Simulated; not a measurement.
# Diffusion barrier of O in SrTiO3, part 2 of 3

Aim: the barrier when O trades places with a neighbouring O vacancy in SrTiO3, in a supercell of 20 host sites with charge +2. The ends are relaxed and joined by a climbing-image nudged elastic band.

DFT PBEsol, scalar-relativistic, plane waves, PAW. The steps go on from the part before.

## 4. Variant: f_tol 0.05, max_displacement 0.1

The input, input.yaml:

```yaml
crystal:
  lattice:
    - [3.91270131, 0.0, 0.0]
    - [0.0, 3.91270131, 0.0]
    - [0.0, 0.0, 3.91270131]
  atoms:
    - { symbol: Sr, position: [0.0, 0.0, 0.0] }
    - { symbol: Ti, position: [0.5, 0.5, 0.5] }
    - { symbol: O, position: [0.5, 0.0, 0.5] }
    - { symbol: O, position: [0.5, 0.5, 0.0] }
    - { symbol: O, position: [0.0, 0.5, 0.5] }
basis:
  ecutwfc: 420
kpoints:
  mp_grid: { grid: [8, 8, 8] }
hamiltonian:
  xc: pbesol
scf:
  occupations: { method: gaussian, width: 0.02 }
output:
  forces: true
  eigenvalues: true
  stress: true
relax:
  adjacent_minimum: "off"
  f_tol: 0.05
  max_steps: 80
  cell: { stress_tol: 0.05 }
  max_displacement: 0.1
```

On the command line:

```sh
$ dft run input.yaml --threads 4 --pin off --max-ram 10240MiB --backend cpu --events-out ev --progress --plain --runs-dir out
```

Standard output:

```text
Warning: RAYON_NUM_THREADS=4 ignored (pool sized by the plan → 4); use --threads N
Engine: dft, x86_64-unknown-linux-gnu
Pseudopotentials: kind: paw
Pseudopotential: Sr, paw, valence charge 10, recommended cutoff 420 eV (normal), Sr.paw
Pseudopotential: Ti, paw, valence charge 12, recommended cutoff 420 eV (normal), Ti.paw
Pseudopotential: O, paw, valence charge 6, recommended cutoff 420 eV (normal), O.paw
Functional definition: PBEsol
  exchange = pbesol_x
  correlation = pbesol_c
Crystal: 5 atoms, lattice volume = 59.900 Å³
Basis set: ecut = 420 eV, 1189 PW (Γ), exchange–correlation on 54×54×54 points (8 copies of the dense FFT grid, shifted against one another)
Bands: 25, of which v1, the nominal top of the filled ones, is band 20 counted from 1 (19 counted from 0)
Symmetry: 48 space group operations
Space group: Pm-3m (ITA 221), of the structure as read, at distance tolerance 3.9e-5 Å
k-points: 35 of 512
Non-local potential: Sr, projectors of the file, l = 0: 3, l = 1: 2, l = 2: 2
Non-local potential: Ti, projectors of the file, l = 0: 3, l = 1: 2, l = 2: 3, l = 3: 1
Non-local potential: O, projectors of the file, l = 0: 2, l = 1: 2, l = 2: 1
PAW form: soft (Blöchl's): semilocal exchange-correlation on the pseudo side does not see the compensation charge
PAW frozen core: Sr, regenerated for the run's functional, and the local potential with it (the file was generated under x = pbe(κ = 0.804, μ = 0.2195149727645171), c = pbe(β = 0.06672455060314922))
PAW frozen core: Ti, regenerated for the run's functional, and the local potential with it (the file was generated under x = pbe(κ = 0.804, μ = 0.2195149727645171), c = pbe(β = 0.06672455060314922))
PAW frozen core: O, regenerated for the run's functional, and the local potential with it (the file was generated under x = pbe(κ = 0.804, μ = 0.2195149727645171), c = pbe(β = 0.06672455060314922))
PAW one-centre angular grid: Sr, 110 points (default); XC on 64 Gauss nodes
PAW one-centre angular grid: Ti, 590 points (default); XC on 64 Gauss nodes
PAW one-centre angular grid: O, 110 points (default); XC on 64 Gauss nodes
Initial density: superposition of atomic densities (neutral atoms: chi_scale 0, normalization atom), corrected by the library's trained network
Initial wavefunctions: pseudopotential atomic-orbital guess
Functional: x = pbesol(κ = 0.804, μ = 0.12345679012345678), c = pbesol(β = 0.046)
SCF iter   1: F=—  HF=-7657.264882 eV  |F-HF|=—  |Δ(HF+E_count)|=         —  Δρ=1.70e-2  dr2=1.47e-1  ethr=1.77e-3  ⟨swp⟩=7.5  Hψ=4673  notcnv=0
preconditioner: auto → Resta (q_TF=auto, 2.551 Å⁻¹)  ε∞=5.7  [insulator: Δε(μ)=1.621 eV  Ē_g=12.135 eV  σ=0.020 eV  W_gap=1.00  n_scr=18 (ndim 8)  ℏωp=26.3 eV  f_vac=0.000  D(μ)=0.00/eV (n_scr^D=0)  ε∞_Penn≈5.7]
SCF iter   2: F=—  HF=-7657.235862 eV  |F-HF|=—  |Δ(HF+E_count)|=   2.90e-2  Δρ=4.29e-3  dr2=1.26e-2  ethr=3.67e-4  ⟨swp⟩=2.0  Hψ=1544  notcnv=0  defer=34
SCF iter   3: F=—  HF=-7657.233928 eV  |F-HF|=—  |Δ(HF+E_count)|=   1.93e-3  Δρ=1.39e-3  dr2=1.28e-3  ethr=3.16e-5  ⟨swp⟩=2.0  Hψ=1283  notcnv=0  defer=35
SCF iter   4: F=—  HF=-7657.233765 eV  |F-HF|=—  |Δ(HF+E_count)|=   1.63e-4  Δρ=1.34e-4  dr2=5.07e-6  ethr=3.20e-6  ⟨swp⟩=2.0  Hψ=1267  notcnv=0  defer=35
SCF iter   5: F=—  HF=-7657.233534 eV  |F-HF|=—  |Δ(HF+E_count)|=   2.31e-4  Δρ=3.01e-5  dr2=4.12e-7  ethr=1.27e-8  ⟨swp⟩=2.0  Hψ=1539  notcnv=0  defer=35
SCF iter   6: F=-7657.233535 eV  HF=-7657.233535 eV  |F-HF|=1.83e-8  |Δ(HF+E_count)|=   3.34e-7  Δρ=5.45e-6  dr2=1.86e-8  ethr=2.50e-10  ⟨swp⟩=9.9  Hψ=4264  notcnv=0
SCF 1 converged in 6 iterations: F = -7657.233535 eV  dr2 = 1.86e-8
relax step   1: F+E_penalty+E_count = -7657.23353459 eV  Δ(F+E_penalty+E_count) = +0.000e0 eV  max|allowed force component| = 1.512e-29 eV/Å  Δτ_max = 0.0000 Å  P = -2.978 GPa  Ω = 59.900 Å³  (6 SCF iters, dr2 threshold 1.00e-7 eV, accepted)
[... 14 lines left out ...]
relax step   2: F+E_penalty+E_count = -7657.24601482 eV  Δ(F+E_penalty+E_count) = -1.248e-2 eV  max|allowed force component| = 1.235e-29 eV/Å  Δτ_max = 0.0000 Å  P = -0.197 GPa  Ω = 59.008 Å³  energy of the carried Pulay correction = +3.539e-3 eV  (6 SCF iters, dr2 threshold 5.00e-7 eV, accepted)
[... 13 lines left out ...]
relax step   3: F+E_penalty+E_count = -7657.24630113 eV  Δ(F+E_penalty+E_count) = -2.863e-4 eV  max|allowed force component| = 5.295e-30 eV/Å  Δτ_max = 0.0000 Å  P = +0.005 GPa  Ω = 58.946 Å³  energy of the carried Pulay correction = +3.788e-3 eV  (6 SCF iters, dr2 threshold 9.72e-8 eV, accepted)
[... 11 lines left out ...]
relax step   4: F+E_penalty+E_count = -7657.24300811 eV  Δ(F+E_penalty+E_count) = +3.293e-3 eV  max|allowed force component| = 5.575e-30 eV/Å  Δτ_max = 0.0000 Å  P = -0.099 GPa  Ω = 58.946 Å³  stress off target by 9.94e-2 GPa  SCF on the basis re-selected at this cell (its energy is not comparable with the rows above)  (6 SCF iters)
[... 14 lines left out ...]
relax step   5: F+E_penalty+E_count = -7657.24313930 eV  Δ(F+E_penalty+E_count) = -1.312e-4 eV  max|allowed force component| = 3.376e-29 eV/Å  Δτ_max = 0.0000 Å  P = -0.001 GPa  Ω = 58.915 Å³  energy of the carried Pulay correction = +1.216e-4 eV  (6 SCF iters, dr2 threshold 2.47e-8 eV, accepted)
[... 16 lines left out ...]
relax step   6: F+E_penalty+E_count = -7657.24298737 eV  Δ(F+E_penalty+E_count) = +1.519e-4 eV  max|allowed force component| = 2.472e-29 eV/Å  Δτ_max = 0.0000 Å  P = -0.003 GPa  Ω = 58.915 Å³  stress off target by 3.05e-3 GPa  SCF on the basis re-selected at this cell (its energy is not comparable with the rows above)  (9 SCF iters)
basis re-selected at this cell: Δ(F+E_penalty+E_count) = +1.519e-4 eV, ΔP = -0.002 GPa vs the last step (what re-selecting the basis moved, of the pressure what is left beyond the Pulay correction that the steps carried, after the strain that the cell walked since its last selection, with what the two solves' SCF thresholds leave and, on support functions, any second-order correction that the steps lacked; it is no measure of the basis error at this ecutwfc). This SCF's stress stands 3.05e-3 GPa from its target on what of the cell is left free (relax.cell.stress_tol is 5.00e-2 GPa) and its largest allowed force component is 2.47e-29 eV/Å (relax.f_tol is 5.00e-2 eV/Å): within both
SCF converged after 9 iterations
Free energy (F): -7657.242987 eV
Harris-Foulkes:  -7657.242987 eV  (|F-HF|=0.00e0)
Internal energy: -7657.242987 eV  (E = F + TS)
E sigma→0 (E₀):  -7657.242987 eV
Fermi energy:    10.929948 eV
--- Per-component energies (eV) ---
  E_band       = -202.084043
  E_kinetic    = 1046.211752
  E_local      = -2367.041467  (includes V_loc(G=0)·N_el)
  E_nonlocal   = 351.497144
  E_hartree    = 825.560600
  E_xc         = -491.039861
  E_vxc        = -569.042883  (∫ρ·V_xc dr)
  E_paw        = -4121.206449  (= ΣΔE_a)
  E_vpaw       = -314.837374  (= ΣTr[D̂ρ^β])
  E_aug_tail   = 0.007591  (compensation charges beyond the density's cutoff)
  E_ewald      = -2901.611894
  E_core_change = 0.379595  (= ΣΔE_core)
  E_smearing   = -0.000000  (= −TS)
  E_closure    = 0.000000  (closes the sum)
  Σ components = -7657.242987   (vs F -7657.242987, Δ=0.00e0)
--- Forces (eV/Å), atoms counted from 1 ---
  atom   1  Sr     0.00000000    -0.00000000    -0.00000000
  atom   2  Ti    -0.00000000    -0.00000000     0.00000000
  atom   3  O      0.00000000     0.00000000     0.00000000
  atom   4  O     -0.00000000     0.00000000     0.00000000
  atom   5  O      0.00000000    -0.00000000     0.00000000
  max |Σ_I F_I| component: 9.15e-29 eV/Å
--- Stress (GPa, compression-positive) ---
       -0.003053       0.000000      -0.000000
        0.000000      -0.003053       0.000000
       -0.000000       0.000000      -0.003053
  P = ⅓ Tr σ = -0.0031 GPa (-0.031 kbar)
--- Band table (eV; the first three rows and the last of 35) ---
  k-point 0: bands = ["-46.0803", "-22.5439", "-22.4675", "-22.4675", "-22.4675", "-7.3856", "-6.3718", "-6.3718", "-4.5717", "-4.5717", "-4.5717", "7.1522", "7.1522", "7.1522", "8.7956", "8.7956", "8.7956", "9.6625", "9.6625", "9.6625", "11.8559", "11.8559", "11.8559", "14.4591", "14.4591"]
  k-point 1: bands = ["-46.0801", "-22.5659", "-22.4670", "-22.4670", "-22.4529", "-7.3910", "-6.3744", "-6.3656", "-4.5642", "-4.5642", "-4.4630", "6.9437", "7.1391", "7.1391", "8.5853", "8.5853", "8.6523", "9.1761", "9.5607", "9.5607", "11.8809", "12.2227", "12.2227", "14.4648", "14.9267"]
  k-point 2: bands = ["-46.0796", "-22.6064", "-22.4658", "-22.4658", "-22.4298", "-7.4563", "-6.3506", "-6.2859", "-4.5460", "-4.5460", "-4.2344", "6.4210", "7.1128", "7.1128", "8.1397", "8.1397", "8.3050", "8.3376", "9.4138", "9.4138", "11.9427", "12.9614", "12.9614", "14.4726", "15.7695"]
  k-point 34: bands = ["-46.0761", "-22.5368", "-22.5368", "-22.5368", "-22.4769", "-5.9798", "-5.9798", "-5.9798", "-4.8624", "-4.8624", "-4.8624", "5.3018", "5.7809", "5.7809", "6.2071", "6.2071", "6.2071", "10.0040", "10.0040", "10.0040", "14.5689", "14.5689", "14.5689", "16.9416", "16.9416"]
--- Relaxed structure (4 steps of the walk, 4 accepted, 2 SCFs on fresh bases) ---
  F+E_penalty+E_count = -7657.24298737 eV   max|allowed force component| = 2.472e-29 eV/Å   (the final SCF, on the basis selected at the relaxed cell)
  cell:  # Å, volume = 58.9150 Å³
    - [3.891125231251313, 2.407412430484045e-34, 3.2098832406453924e-35]
    - [3.0493890786131233e-34, 3.891125231251313, 0.0]
    - [3.2098832406453924e-35, 0.0, 3.891125231251313]
  atoms:
    - { symbol: Sr, position: [-7.2744209934028375e-37, -6.729640565936072e-38, -4.806886118772296e-38] }
    - { symbol: Ti, position: [0.49999999999999994, 0.49999999999999994, 0.49999999999999994] }
    - { symbol: O, position: [0.49999999999999994, -6.729640566140291e-38, 0.49999999999999994] }
    - { symbol: O, position: [0.49999999999999994, 0.49999999999999994, 1.6022953730064926e-38] }
    - { symbol: O, position: [5.383712452915574e-37, 0.49999999999999994, 0.49999999999999994] }
```

It took 4.8 s on 4 threads of AMD EPYC 7B13 (Zen 3), shared host; peak memory 0.47 GiB.

```csv
run,ending,energy change,pressure (GPa),gap (eV),force (eV/Å),cycles,time
step 3,converged,0,0.0,1.85,0.00,-,5 s
variant,converged,0.0 meV/atom,0.0,1.85,0.00,-,4.8 s
```

Energy and cycle count are those of the reference, so the change (convergence setting and walk settings) left the result and the number of cycles as they were.

## 5. The defect cell, relaxed

The supercell's rows are -1 1 1; 1 -1 1; 1 1 -1 in vectors of the relaxed cell. Atom 9 is the O that will move.

The input, input.yaml:

```yaml
crystal:
  lattice:
    - [-3.8911252269, 3.8911252269, 3.8911252269]
    - [3.8911252269, -3.8911252269, 3.8911252269]
    - [3.8911252269, 3.8911252269, -3.8911252269]
  atoms:
    - { symbol: Sr, position: [0.0, 0.0, 0.0] }
    - { symbol: Sr, position: [0.5, 0.5, 0.0] }
    - { symbol: Sr, position: [0.5, 0.0, 0.5] }
    - { symbol: Sr, position: [0.0, 0.5, 0.5] }
    - { symbol: Ti, position: [0.5, 0.5, 0.5] }
    - { symbol: Ti, position: [0.0, 0.0, 0.5] }
    - { symbol: Ti, position: [0.0, 0.5, 0.0] }
    - { symbol: Ti, position: [0.5, 0.0, 0.0] }
    - { symbol: O, position: [0.75, 0.5, 0.75] }
    - { symbol: O, position: [0.25, 0.0, 0.75] }
    - { symbol: O, position: [0.25, 0.5, 0.25] }
    - { symbol: O, position: [0.75, 0.0, 0.25] }
    - { symbol: O, position: [0.75, 0.75, 0.5] }
    - { symbol: O, position: [0.75, 0.25, 0.0] }
    - { symbol: O, position: [0.25, 0.75, 0.0] }
    - { symbol: O, position: [0.5, 0.25, 0.25] }
    - { symbol: O, position: [0.0, 0.75, 0.25] }
    - { symbol: O, position: [0.0, 0.25, 0.75] }
    - { symbol: O, position: [0.5, 0.75, 0.75] }
total_charge: 2
basis:
  ecutwfc: 420
  xc_grid: 2
kpoints:
  mp_grid: { grid: [3, 3, 3], shift: [0.0, 0.0, 0.0] }
hamiltonian:
  xc: pbesol
scf:
  occupations: { method: gaussian, width: 0.02 }
output:
  forces: true
  stress: false
  eigenvalues: true
relax:
  adjacent_minimum: "off"
  f_tol: 0.02
  max_steps: 60
```

On the command line:

```sh
$ dft run input.yaml --threads 4 --pin off --max-ram 10240MiB --backend cpu --events-out ev --progress --plain --runs-dir out
```

Standard output, shortened:

```text
Warning: RAYON_NUM_THREADS=4 ignored (pool sized by the plan → 4); use --threads N
[...]
Pseudopotentials: kind: paw
Pseudopotential: Sr, paw, valence charge 10, recommended cutoff 420 eV (normal), Sr.paw
Pseudopotential: Ti, paw, valence charge 12, recommended cutoff 420 eV (normal), Ti.paw
Pseudopotential: O, paw, valence charge 6, recommended cutoff 420 eV (normal), O.paw
Functional definition: PBEsol
[...]
Crystal: 19 atoms, lattice volume = 235.660 Å³
[...]
relax step   4: F+E_penalty+E_count = -30088.98798629 eV  Δ(F+E_penalty+E_count) = -1.515e-1 eV  max|allowed force component| = 1.512e-1 eV/Å  Δτ_max = 0.0550 Å  (8 SCF iters, dr2 threshold 8.80e-6 eV, accepted)
[...]
relax step   5: F+E_penalty+E_count = -30089.01737602 eV  Δ(F+E_penalty+E_count) = -2.939e-2 eV  max|allowed force component| = 7.229e-3 eV/Å  Δτ_max = 0.0342 Å  (7 SCF iters, dr2 threshold 3.71e-6 eV, accepted)
[...]
SCF iter   1: F=—  HF=-30089.017364 eV  |F-HF|=—  |Δ(HF+E_count)|=         —  Δρ=4.10e-5  dr2=3.64e-6  ethr=2.40e-9  ⟨swp⟩=1.0  Hψ=1368  notcnv=0
```

## 6. The log goes on: O on a O site beside a O vacancy, charge +2, atoms relaxed

Output, continued, shortened:

```text
[...]
SCF iter   2: F=—  HF=-30089.017376 eV  |F-HF|=—  |Δ(HF+E_count)|=   1.20e-5  Δρ=2.45e-5  dr2=1.55e-6  ethr=2.39e-9  ⟨swp⟩=2.2  Hψ=729  notcnv=0
[...]
SCF iter   5: F=-30089.017377 eV  HF=-30089.017377 eV  |F-HF|=2.17e-8  |Δ(HF+E_count)|=   1.27e-8  Δρ=3.24e-6  dr2=3.37e-8  ethr=6.58e-11  ⟨swp⟩=6.2  Hψ=2002  notcnv=0
[...]
    - { symbol: O, position: [0.75, 0.75, 0.5] }
    - { symbol: O, position: [0.75, 0.25, 0.0] }
    - { symbol: O, position: [0.25, 0.75, 0.0] }
    - { symbol: O, position: [0.4809374078416626, 0.23697197827832298, 0.2560345704366604] }
    - { symbol: O, position: [0.019062592158337388, 0.7750971625949978, 0.25603457043666045] }
    - { symbol: O, position: [0.019062592158337388, 0.263028021721677, 0.7439654295633396] }
    - { symbol: O, position: [0.48093740784166267, 0.7249028374050023, 0.7439654295633396] }
```

It took 14 s on 4 threads of AMD EPYC 7B13 (Zen 3), shared host; peak memory 0.95 GiB.

Relaxation path:

```csv
step,energy from step 1 (eV/cell),largest force component (eV/Å)
1,0.0000,4.6884
2,-0.8983,0.9299
3,-1.2836,0.3752
4,-1.4351,0.1512
5,-1.4644,0.0072
6,-1.4644,0.0074
```

Step 1 is the start. Step 6 solves the same geometry again.

The largest move, 0.16 Å, is shared by several atoms, O12 among them.

## 7. Relaxing the second end

O now sits on the site that was empty.

Changes to input.yaml since step 5:

```diff
@@ -14,3 +14,3 @@
     - { symbol: Ti, position: [0.5, 0.0, 0.0] }
-    - { symbol: O, position: [0.75, 0.5, 0.75] }
+    - { symbol: O, position: [0.25, 0.25, 0.5] }
     - { symbol: O, position: [0.25, 0.0, 0.75] }
@@ -39,2 +39,6 @@
   eigenvalues: true
+  write_density: true
+  write_potential: true
+  elf: true
+  volumetric_format: npy
 relax:
```

On the command line:

```sh
$ dft run input.yaml --threads 4 --pin off --max-ram 10240MiB --backend cpu --events-out ev --progress --plain --runs-dir out
```

Standard output, shortened:

```text
Warning: RAYON_NUM_THREADS=4 ignored (pool sized by the plan → 4); use --threads N
[...]
Pseudopotentials: kind: paw
Pseudopotential: Sr, paw, valence charge 10, recommended cutoff 420 eV (normal), Sr.paw
Pseudopotential: Ti, paw, valence charge 12, recommended cutoff 420 eV (normal), Ti.paw
Pseudopotential: O, paw, valence charge 6, recommended cutoff 420 eV (normal), O.paw
Functional definition: PBEsol
[...]
Crystal: 19 atoms, lattice volume = 235.660 Å³
[...]
relax step   4: F+E_penalty+E_count = -30088.98798164 eV  Δ(F+E_penalty+E_count) = -1.515e-1 eV  max|allowed force component| = 1.512e-1 eV/Å  Δτ_max = 0.0550 Å  (8 SCF iters, dr2 threshold 8.80e-6 eV, accepted)
[...]
relax step   5: F+E_penalty+E_count = -30089.01737606 eV  Δ(F+E_penalty+E_count) = -2.939e-2 eV  max|allowed force component| = 7.255e-3 eV/Å  Δτ_max = 0.0342 Å  (7 SCF iters, dr2 threshold 3.72e-6 eV, accepted)
[...]
SCF iter   1: F=—  HF=-30089.017364 eV  |F-HF|=—  |Δ(HF+E_count)|=         —  Δρ=4.09e-5  dr2=3.63e-6  ethr=2.39e-9  ⟨swp⟩=1.0  Hψ=1368  notcnv=0
```

(Continued in part 3 of 3.)
